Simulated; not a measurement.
**MgF2: a point defect seen from the nuclei (O on an F site)**

Wanted: the field gradients around O on an F site in MgF2, cell charge -1, before and after the neighbours move. The cell is a supercell built from a computed entry of the Materials Project. Planned: a single point, then a relaxation, then a check of algorithm with beta with ndim with ecutwfc.

Method: DFT, PBE, plane-wave PAW, default files, scalar-relativistic, as far as a step names no other.

## 1. The structure to begin with

The structure is monoclinic, space group Pm (No. 6). Conventional cell: a = 6.632 Å, b = 9.277 Å, c = 6.632 Å, α = 90.00°, β = 91.11°, γ = 90.00°. Around Mg (site symmetry m) lie 5 F at 2.02 to 2.03 Å and 1 O at 2.02 Å. Mg (site symmetry 1) is surrounded by 6 F at 2.02 to 2.03 Å. Mg (site symmetry m) has 6 F at 2.02 to 2.03 Å as nearest neighbours. Mg (site symmetry 1) is surrounded by 5 F at 2.02 to 2.03 Å and 1 O at 2.03 Å. Only part of the 24 independent sites is listed.

Structure file:

```
CELL_PARAMETERS angstrom
4.64398 4.73495 0.00000
-4.64398 4.73495 0.00000
0.00000 0.00000 9.27699
ATOMIC_POSITIONS crystal
Mg 0.50000 0.00000 0.16667
Mg 0.50000 0.00000 0.50000
Mg 0.50000 0.00000 0.83333
Mg 0.00000 0.50000 0.16667
Mg 0.00000 0.50000 0.50000
Mg 0.00000 0.50000 0.83333
Mg 0.00000 0.00000 0.00000
Mg 0.00000 0.00000 0.33333
Mg 0.00000 0.00000 0.66667
Mg 0.50000 0.50000 0.00000
Mg 0.50000 0.50000 0.33333
Mg 0.50000 0.50000 0.66667
O 0.48282 0.69699 0.16667
F 0.48282 0.69699 0.50000
F 0.48282 0.69699 0.83333
F 0.98282 0.19699 0.16667
F 0.98282 0.19699 0.50000
F 0.98282 0.19699 0.83333
F 0.51718 0.30301 0.16667
F 0.51718 0.30301 0.50000
F 0.51718 0.30301 0.83333
F 0.01718 0.80301 0.16667
F 0.01718 0.80301 0.50000
F 0.01718 0.80301 0.83333
F 0.30301 0.01718 0.00000
F 0.30301 0.01718 0.33333
F 0.30301 0.01718 0.66667
F 0.80301 0.51718 0.00000
F 0.80301 0.51718 0.33333
F 0.80301 0.51718 0.66667
F 0.69699 0.98282 0.00000
F 0.69699 0.98282 0.33333
F 0.69699 0.98282 0.66667
F 0.19699 0.48282 0.00000
F 0.19699 0.48282 0.33333
F 0.19699 0.48282 0.66667
```

Atom 13 of the input is the impurity.

## 2. First run, atoms as given

The input, input.yaml:

```yaml
crystal:
  lattice:
    - [4.643975, 4.734953, 0.0]
    - [-4.643975, 4.734953, 0.0]
    - [0.0, 0.0, 9.27699]
  atoms:
    - { symbol: Mg, position: [0.5, 0.0, 0.1666666667] }
    - { symbol: Mg, position: [0.5, 0.0, 0.5] }
    - { symbol: Mg, position: [0.5, 0.0, 0.8333333333] }
    - { symbol: Mg, position: [0.0, 0.5, 0.1666666667] }
    - { symbol: Mg, position: [0.0, 0.5, 0.5] }
    - { symbol: Mg, position: [0.0, 0.5, 0.8333333333] }
    - { symbol: Mg, position: [0.0, 0.0, 0.0] }
    - { symbol: Mg, position: [0.0, 0.0, 0.3333333333] }
    - { symbol: Mg, position: [0.0, 0.0, 0.6666666667] }
    - { symbol: Mg, position: [0.5, 0.5, 0.0] }
    - { symbol: Mg, position: [0.5, 0.5, 0.3333333333] }
    - { symbol: Mg, position: [0.5, 0.5, 0.6666666667] }
    - { symbol: O, position: [0.482824, 0.696992, 0.1666666667] }
    - { symbol: F, position: [0.482824, 0.696992, 0.5] }
    - { symbol: F, position: [0.482824, 0.696992, 0.8333333333] }
    - { symbol: F, position: [0.982824, 0.196992, 0.1666666667] }
    - { symbol: F, position: [0.982824, 0.196992, 0.5] }
    - { symbol: F, position: [0.982824, 0.196992, 0.8333333333] }
    - { symbol: F, position: [0.517176, 0.303008, 0.1666666667] }
    - { symbol: F, position: [0.517176, 0.303008, 0.5] }
    - { symbol: F, position: [0.517176, 0.303008, 0.8333333333] }
    - { symbol: F, position: [0.017176, 0.803008, 0.1666666667] }
    - { symbol: F, position: [0.017176, 0.803008, 0.5] }
    - { symbol: F, position: [0.017176, 0.803008, 0.8333333333] }
    - { symbol: F, position: [0.303008, 0.017176, 0.0] }
    - { symbol: F, position: [0.303008, 0.017176, 0.3333333333] }
    - { symbol: F, position: [0.303008, 0.017176, 0.6666666667] }
    - { symbol: F, position: [0.803008, 0.517176, 0.0] }
    - { symbol: F, position: [0.803008, 0.517176, 0.3333333333] }
    - { symbol: F, position: [0.803008, 0.517176, 0.6666666667] }
    - { symbol: F, position: [0.696992, 0.982824, 0.0] }
    - { symbol: F, position: [0.696992, 0.982824, 0.3333333333] }
    - { symbol: F, position: [0.696992, 0.982824, 0.6666666667] }
    - { symbol: F, position: [0.196992, 0.482824, 0.0] }
    - { symbol: F, position: [0.196992, 0.482824, 0.3333333333] }
    - { symbol: F, position: [0.196992, 0.482824, 0.6666666667] }
total_charge: -1
kpoints:
  mp_grid: { grid: [3, 3, 2] }
scf:
  occupations: { method: fermi_dirac, width: 0.01 }
hamiltonian:
  xc: pbe
  pseudopotentials: { kind: paw }
output:
  forces: true
  stress: true
  populations: true
  efg:
    quadrupole_moments_barn: { Mg: 0.1994, O: -0.02558 }
    contact_densities: true
```

Command:

```
> dft run input.yaml --threads 1 --pin off --max-ram 3072MiB --backend cpu --events-out ev --progress --plain --runs-dir out
```

The log of the run:

```text
Warning: RAYON_NUM_THREADS=1 ignored (pool sized by the plan → 1); use --threads N
Engine: dft, x86_64-unknown-linux-gnu
Pseudopotentials: kind: paw
Pseudopotential: Mg, paw, valence charge 10, recommended cutoff 420 eV (normal), Mg.paw
Pseudopotential: O, paw, valence charge 6, recommended cutoff 420 eV (normal), O.paw
Pseudopotential: F, paw, valence charge 7, recommended cutoff 420 eV (normal), F.paw
Functional definition: PBE
  parameter kappa = 0.804
  parameter beta = 0.06672455060314922
  exchange = pbe_x(kappa = kappa, mu = beta*pi^2/3)
  correlation = pbe_c(beta = beta)
Crystal: 36 atoms, lattice volume = 407.984 Å³
Basis set: ecut = 420 eV, 7907 PW (Γ), exchange–correlation on 90×90×128 points (8 copies of the dense FFT grid, shifted against one another)
Bands: 180, of which v1, the nominal top of the filled ones, is band 144 counted from 1 (143 counted from 0)
Symmetry: 2 space group operations
Space group: Pm (ITA 6), of the structure as read, at distance tolerance 7.4e-5 Å
k-points: 10 of 18 (time reversal used)
Non-local potential: Mg, projectors of the file, l = 0: 3, l = 1: 2, l = 2: 1
Non-local potential: O, projectors of the file, l = 0: 2, l = 1: 2, l = 2: 1
Non-local potential: F, projectors of the file, l = 0: 2, l = 1: 2, l = 2: 1
PAW form: soft (Blöchl's): semilocal exchange-correlation on the pseudo side does not see the compensation charge
PAW one-centre angular grid: Mg, 110 points (default); XC on 64 Gauss nodes
PAW one-centre angular grid: O, 110 points (default); XC on 64 Gauss nodes
PAW one-centre angular grid: F, 110 points (default); XC on 64 Gauss nodes
Initial density: superposition of atomic densities (neutral atoms scaled as one to the charged cell's electrons: chi_scale 0, normalization atom), corrected by the library's trained network
Initial wavefunctions: pseudopotential atomic-orbital guess
Functional: x = pbe(κ = 0.804, μ = 0.2195149727645171), c = pbe(β = 0.06672455060314922)
SCF iter   1: F=—  HF=-42296.855620 eV  |F-HF|=—  |Δ(HF+E_count)|=         —  Δρ=1.71e-2  dr2=1.24e0  ethr=1.77e-3  ⟨swp⟩=6.1  Hψ=7484  notcnv=0  defer=66
preconditioner: auto → Resta (q_TF=auto, 2.574 Å⁻¹)  ε∞=2.8  [insulator: Δε(μ)=3.437 eV  Ē_g=19.060 eV  σ=0.010 eV  W_gap=1.00  n_scr=122 (ndim 8)  ℏωp=25.5 eV  f_vac=0.097  D(μ)=0.00/eV (n_scr^D=0)  ε∞_Penn≈2.8]
SCF iter   2: F=—  HF=-42296.498799 eV  |F-HF|=—  |Δ(HF+E_count)|=   3.57e-1  Δρ=8.13e-3  dr2=2.09e-1  ethr=4.29e-4  ⟨swp⟩=2.0  Hψ=2916  notcnv=0  defer=305
SCF iter   3: F=—  HF=-42296.439910 eV  |F-HF|=—  |Δ(HF+E_count)|=   5.89e-2  Δρ=3.09e-3  dr2=7.13e-2  ethr=7.25e-5  ⟨swp⟩=2.0  Hψ=2924  notcnv=0  defer=305
SCF iter   4: F=—  HF=-42296.413059 eV  |F-HF|=—  |Δ(HF+E_count)|=   2.69e-2  Δρ=1.37e-3  dr2=6.01e-3  ethr=2.48e-5  ⟨swp⟩=2.1  Hψ=2561  notcnv=0  defer=305
SCF iter   5: F=—  HF=-42296.412365 eV  |F-HF|=—  |Δ(HF+E_count)|=   6.94e-4  Δρ=5.20e-4  dr2=6.28e-4  ethr=2.09e-6  ⟨swp⟩=2.0  Hψ=2855  notcnv=0  defer=305
SCF iter   6: F=—  HF=-42296.412559 eV  |F-HF|=—  |Δ(HF+E_count)|=   1.95e-4  Δρ=9.26e-5  dr2=3.12e-5  ethr=2.18e-7  ⟨swp⟩=2.0  Hψ=2225  notcnv=0  defer=305
SCF iter   7: F=—  HF=-42296.413138 eV  |F-HF|=—  |Δ(HF+E_count)|=   5.79e-4  Δρ=3.41e-5  dr2=3.50e-6  ethr=1.08e-8  ⟨swp⟩=2.0  Hψ=2935  notcnv=0  defer=305
SCF iter   8: F=—  HF=-42296.413141 eV  |F-HF|=—  |Δ(HF+E_count)|=   2.94e-6  Δρ=2.38e-5  dr2=1.28e-6  ethr=1.22e-9  ⟨swp⟩=2.0  Hψ=2925  notcnv=0  defer=305
SCF iter   9: F=-42296.413140 eV  HF=-42296.413140 eV  |F-HF|=2.40e-8  |Δ(HF+E_count)|=   1.78e-7  Δρ=5.43e-6  dr2=6.73e-8  ethr=3.47e-11  ⟨swp⟩=12.8  Hψ=11848  notcnv=0
SCF 1 converged in 9 iterations: F = -42296.413140 eV  dr2 = 6.73e-8
SCF converged after 9 iterations
Free energy (F): -42296.413140 eV
Harris-Foulkes:  -42296.413140 eV  (|F-HF|=2.40e-8)
Internal energy: -42296.413140 eV  (E = F + TS)
E sigma→0 (E₀):  -42296.413140 eV
Fermi energy:    7.916758 eV
--- Per-component energies (eV) ---
  E_band       = -4996.607003
  E_kinetic    = 5890.075126
  E_local      = -32003.565831  (includes V_loc(G=0)·N_el)
  E_nonlocal   = 2878.454732
  E_hartree    = 11531.977638
  E_xc         = -2283.529488
  E_vxc        = -2929.536307  (∫ρ·V_xc dr)
  E_paw        = -8285.103939  (= ΣΔE_a)
  E_vpaw       = -1896.051758  (= ΣTr[D̂ρ^β])
  E_aug_tail   = 0.050934  (compensation charges beyond the density's cutoff)
  E_ewald      = -20024.772313
  E_smearing   = -0.000000  (= −TS)
  E_closure    = 0.000000  (closes the sum)
  E_deformation_potential = -12.505585  (in the stress; not in F)
  Σ components = -42296.413140   (vs F -42296.413140, Δ=0.00e0)
--- Forces (eV/Å), atoms counted from 1 ---
  atom   1  Mg     1.19691615    -1.35108125     0.00000000
  atom   2  Mg     0.16259296    -0.18366369    -0.72754369
  atom   3  Mg     0.16259296    -0.18366369     0.72754369
  atom   4  Mg    -0.22177478     0.34514470     0.00000000
  atom   5  Mg    -0.02418173     0.04532380    -0.58184069
  atom   6  Mg    -0.02418173     0.04532380     0.58184069
  atom   7  Mg     0.17800238    -0.12182268     0.47155839
  atom   8  Mg     0.17800238    -0.12182268    -0.47155839
  atom   9  Mg     0.03188947    -0.02615888     0.00000000
  atom  10  Mg    -0.99283714     0.85149472     1.89822482
  atom  11  Mg    -0.99283714     0.85149472    -1.89822482
  atom  12  Mg    -0.13154970     0.11151904     0.00000000
  atom  13  O      0.13009807     0.04872479     0.00000000
  atom  14  F      0.06410867     0.03343993     0.69794692
  atom  15  F      0.06410867     0.03343993    -0.69794692
  atom  16  F      0.08125492     0.02231718     0.00000000
  atom  17  F      0.09042918    -0.00048024     0.23424604
  atom  18  F      0.09042918    -0.00048024    -0.23424604
  atom  19  F      0.73102012    -0.71397792     0.00000000
  atom  20  F     -0.00198678    -0.07635137     0.32363923
  atom  21  F     -0.00198678    -0.07635137    -0.32363923
  atom  22  F     -0.31950122    -0.00761614     0.00000000
  atom  23  F     -0.11106732    -0.00033330     0.25476509
  atom  24  F     -0.11106732    -0.00033330    -0.25476509
  atom  25  F     -0.50086337     0.01021900    -0.61460743
  atom  26  F     -0.50086337     0.01021900     0.61460743
  atom  27  F      0.00896732    -0.03101049     0.00000000
  atom  28  F      0.66110294     0.18086839    -0.56234059
  atom  29  F      0.66110294     0.18086839     0.56234059
  atom  30  F      0.13668576     0.00527124     0.00000000
  atom  31  F     -0.05125502     0.63613016    -0.63345327
  atom  32  F     -0.05125502     0.63613016     0.63345327
  atom  33  F     -0.05929706     0.08795126     0.00000000
  atom  34  F     -0.21920881    -0.59711735    -0.57094496
  atom  35  F     -0.21920881    -0.59711735     0.57094496
  atom  36  F     -0.09446972    -0.04639539     0.00000000
  max |Σ_I F_I| component: 1.03e-4 eV/Å
--- Stress (GPa, compression-positive) ---
       -0.413793       0.566238       0.000000
        0.566237      -0.515408       0.000000
        0.000000       0.000000      -1.053381
  P = ⅓ Tr σ = -0.6609 GPa (-6.609 kbar)
--- PAW observables at the nuclei: V_zz in 10²¹ V/m², potentials from the cell's mean, atoms counted from 1 ---
  atom   1  Mg V_zz =    -2.264010   η = 0.4071   by run symmetry: allowed   C_q = -10.9159 MHz
            electrostatic potential = -1101.316976 V   contact ρ = 7796.040816 e/Å³
  atom   2  Mg V_zz =    +0.666763   η = 0.4710   by run symmetry: allowed   C_q = +3.2148 MHz
            electrostatic potential = -1099.499533 V   contact ρ = 7795.349415 e/Å³
  atom   3  Mg V_zz =    +0.666763   η = 0.4710   by run symmetry: allowed   C_q = +3.2148 MHz
            electrostatic potential = -1099.499533 V   contact ρ = 7795.349415 e/Å³
  atom   4  Mg V_zz =    +0.533639   η = 0.6078   by run symmetry: allowed   C_q = +2.5729 MHz
            electrostatic potential = -1099.993783 V   contact ρ = 7795.278628 e/Å³
  atom   5  Mg V_zz =    +0.583665   η = 0.9772   by run symmetry: allowed   C_q = +2.8141 MHz
            electrostatic potential = -1099.422601 V   contact ρ = 7795.415900 e/Å³
  atom   6  Mg V_zz =    +0.583665   η = 0.9772   by run symmetry: allowed   C_q = +2.8141 MHz
            electrostatic potential = -1099.422601 V   contact ρ = 7795.415900 e/Å³
  atom   7  Mg V_zz =    +0.772572   η = 0.1748   by run symmetry: allowed   C_q = +3.7249 MHz
            electrostatic potential = -1099.673856 V   contact ρ = 7795.348196 e/Å³
  atom   8  Mg V_zz =    +0.772572   η = 0.1748   by run symmetry: allowed   C_q = +3.7249 MHz
            electrostatic potential = -1099.673856 V   contact ρ = 7795.348196 e/Å³
  atom   9  Mg V_zz =    +0.643120   η = 0.5969   by run symmetry: allowed   C_q = +3.1008 MHz
            electrostatic potential = -1099.134590 V   contact ρ = 7795.361511 e/Å³
  atom  10  Mg V_zz =    -1.696177   η = 0.2737   by run symmetry: allowed   C_q = -8.1781 MHz
            electrostatic potential = -1101.122633 V   contact ρ = 7796.030280 e/Å³
  atom  11  Mg V_zz =    -1.696177   η = 0.2737   by run symmetry: allowed   C_q = -8.1781 MHz
            electrostatic potential = -1101.122633 V   contact ρ = 7796.030280 e/Å³
  atom  12  Mg V_zz =    -0.583442   η = 0.9322   by run symmetry: allowed   C_q = -2.8130 MHz
            electrostatic potential = -1099.323738 V   contact ρ = 7795.394423 e/Å³
  atom  13  O  V_zz =    -2.723362   η = 0.1129   by run symmetry: allowed   C_q = +1.6845 MHz
            electrostatic potential = -623.885767 V   contact ρ = 2155.396792 e/Å³
  atom  14  F  V_zz =    -4.628113   η = 0.7543   by run symmetry: allowed
            electrostatic potential = -735.716114 V   contact ρ = 3125.748109 e/Å³
  atom  15  F  V_zz =    -4.628113   η = 0.7543   by run symmetry: allowed
            electrostatic potential = -735.716114 V   contact ρ = 3125.748109 e/Å³
  atom  16  F  V_zz =    -5.356677   η = 0.2522   by run symmetry: allowed
            electrostatic potential = -735.717002 V   contact ρ = 3125.655411 e/Å³
  atom  17  F  V_zz =    -5.164919   η = 0.3640   by run symmetry: allowed
            electrostatic potential = -735.248211 V   contact ρ = 3125.670698 e/Å³
  atom  18  F  V_zz =    -5.164919   η = 0.3640   by run symmetry: allowed
            electrostatic potential = -735.248211 V   contact ρ = 3125.670698 e/Å³
  atom  19  F  V_zz =    -4.288373   η = 0.2623   by run symmetry: allowed
            electrostatic potential = -736.569355 V   contact ρ = 3125.900562 e/Å³
  atom  20  F  V_zz =    -4.915700   η = 0.4174   by run symmetry: allowed
            electrostatic potential = -735.401140 V   contact ρ = 3125.655873 e/Å³
  atom  21  F  V_zz =    -4.915700   η = 0.4174   by run symmetry: allowed
            electrostatic potential = -735.401140 V   contact ρ = 3125.655873 e/Å³
  atom  22  F  V_zz =    -6.436098   η = 0.2406   by run symmetry: allowed
            electrostatic potential = -736.119780 V   contact ρ = 3125.722530 e/Å³
  atom  23  F  V_zz =    -5.224044   η = 0.3973   by run symmetry: allowed
            electrostatic potential = -735.305358 V   contact ρ = 3125.650964 e/Å³
  atom  24  F  V_zz =    -5.224044   η = 0.3973   by run symmetry: allowed
            electrostatic potential = -735.305358 V   contact ρ = 3125.650964 e/Å³
  atom  25  F  V_zz =    -5.802976   η = 0.3848   by run symmetry: allowed
            electrostatic potential = -736.077542 V   contact ρ = 3125.777861 e/Å³
  atom  26  F  V_zz =    -5.802976   η = 0.3848   by run symmetry: allowed
            electrostatic potential = -736.077542 V   contact ρ = 3125.777861 e/Å³
  atom  27  F  V_zz =    -5.078316   η = 0.4650   by run symmetry: allowed
            electrostatic potential = -735.146557 V   contact ρ = 3125.636247 e/Å³
  atom  28  F  V_zz =    -4.913058   η = 0.2936   by run symmetry: allowed
            electrostatic potential = -736.085180 V   contact ρ = 3125.914349 e/Å³
  atom  29  F  V_zz =    -4.913058   η = 0.2936   by run symmetry: allowed
            electrostatic potential = -736.085180 V   contact ρ = 3125.914349 e/Å³
  atom  30  F  V_zz =    -4.957857   η = 0.4460   by run symmetry: allowed
            electrostatic potential = -735.148497 V   contact ρ = 3125.649684 e/Å³
  atom  31  F  V_zz =    -5.553212   η = 0.4000   by run symmetry: allowed
            electrostatic potential = -736.089284 V   contact ρ = 3125.839195 e/Å³
  atom  32  F  V_zz =    -5.553212   η = 0.4000   by run symmetry: allowed
            electrostatic potential = -736.089284 V   contact ρ = 3125.839195 e/Å³
  atom  33  F  V_zz =    -5.051718   η = 0.4658   by run symmetry: allowed
            electrostatic potential = -735.148796 V   contact ρ = 3125.641521 e/Å³
  atom  34  F  V_zz =    -5.154226   η = 0.2877   by run symmetry: allowed
            electrostatic potential = -736.098025 V   contact ρ = 3125.886295 e/Å³
  atom  35  F  V_zz =    -5.154226   η = 0.2877   by run symmetry: allowed
            electrostatic potential = -736.098025 V   contact ρ = 3125.886295 e/Å³
  atom  36  F  V_zz =    -4.980023   η = 0.4485   by run symmetry: allowed
            electrostatic potential = -735.150727 V   contact ρ = 3125.646411 e/Å³
--- Band table (eV; the first three rows and the last of 10) ---
[... 4 lines left out ...]
--- Löwdin populations: 36 sites ---
  site symbol       q [e]
     0     Mg      8.3836
     1     Mg      8.3516
     2     Mg      8.3516
     3     Mg      8.3566
     4     Mg      8.3526
     5     Mg      8.3526
     6     Mg      8.3519
     7     Mg      8.3519
     8     Mg      8.3497
     9     Mg      8.3836
    10     Mg      8.3836
    11     Mg      8.3506
    12      O      7.4124
    13      F      7.7808
    14      F      7.7808
    15      F      7.7811
    16      F      7.7813
    17      F      7.7813
    18      F      7.7834
    19      F      7.7823
    20      F      7.7823
    21      F      7.7768
    22      F      7.7809
    23      F      7.7809
    24      F      7.7797
    25      F      7.7797
    26      F      7.7818
    27      F      7.7782
    28      F      7.7782
    29      F      7.7817
    30      F      7.7788
    31      F      7.7788
    32      F      7.7818
    33      F      7.7789
    34      F      7.7789
    35      F      7.7818
  spilling = 0.004574 (of n_electrons = 288.000000)
```

Wall time 75 s (1 thread of an x86-64 CPU, shared host); peak memory 1.1 GiB.

State: gap on the mesh 1.70 eV, largest force 2.305 eV/Å, pressure -0.7 GPa.

Site by site (atoms counted from 1): 12 of 24, those nearest the defect, the farthest of each element and the two largest gradients.

```tsv
site	atoms	distance from the defect (Å)	V_zz (10²¹ V/m²)	η	C_Q (MHz)
O	13	0.00	-2.72	0.11	1.68 (¹⁷O)
Mg1	1	2.02	-2.26	0.41	-10.9 (²⁵Mg)
Mg10	10, 11	2.03	-1.70	0.27	-8.18 (²⁵Mg)
F19	19	2.62	-4.29	0.26	–
F31	31, 32	2.85	-5.55	0.40	–
F34	34, 35	2.85	-5.15	0.29	–
F25	25, 26	2.87	-5.80	0.38	–
F28	28, 29	2.87	-4.91	0.29	–
F14	14, 15	3.09	-4.63	0.75	–
F22	22	3.15	-6.44	0.24	–
F17	17, 18	5.58	-5.16	0.36	–
Mg9	9	5.96	0.64	0.60	3.10 (²⁵Mg)
```

C_Q = eQV_zz/h, which is 24.18 MHz for Q = 1 b and V_zz = 10²¹ V/m²; η = (V_xx − V_yy)/V_zz. Q values from Pyykkö, Mol. Phys. 116, 1328 (2018). A dash under C_Q marks elements without a common quadrupolar isotope.

Direction of the V_zz axis (Cartesian unit vector):

```tsv
site	atom	x	y	z
Mg1	1	-0.67	0.75	0.00
Mg2	2	0.72	0.70	0.00
Mg4	4	0.73	0.69	0.00
Mg7	7	0.72	-0.69	-0.06
Mg9	9	0.71	-0.70	0.00
Mg10	10	-0.42	0.35	0.84
O	13	0.72	0.70	0.00
F14	14	0.71	0.70	-0.01
```

[end of part 1 of 3]
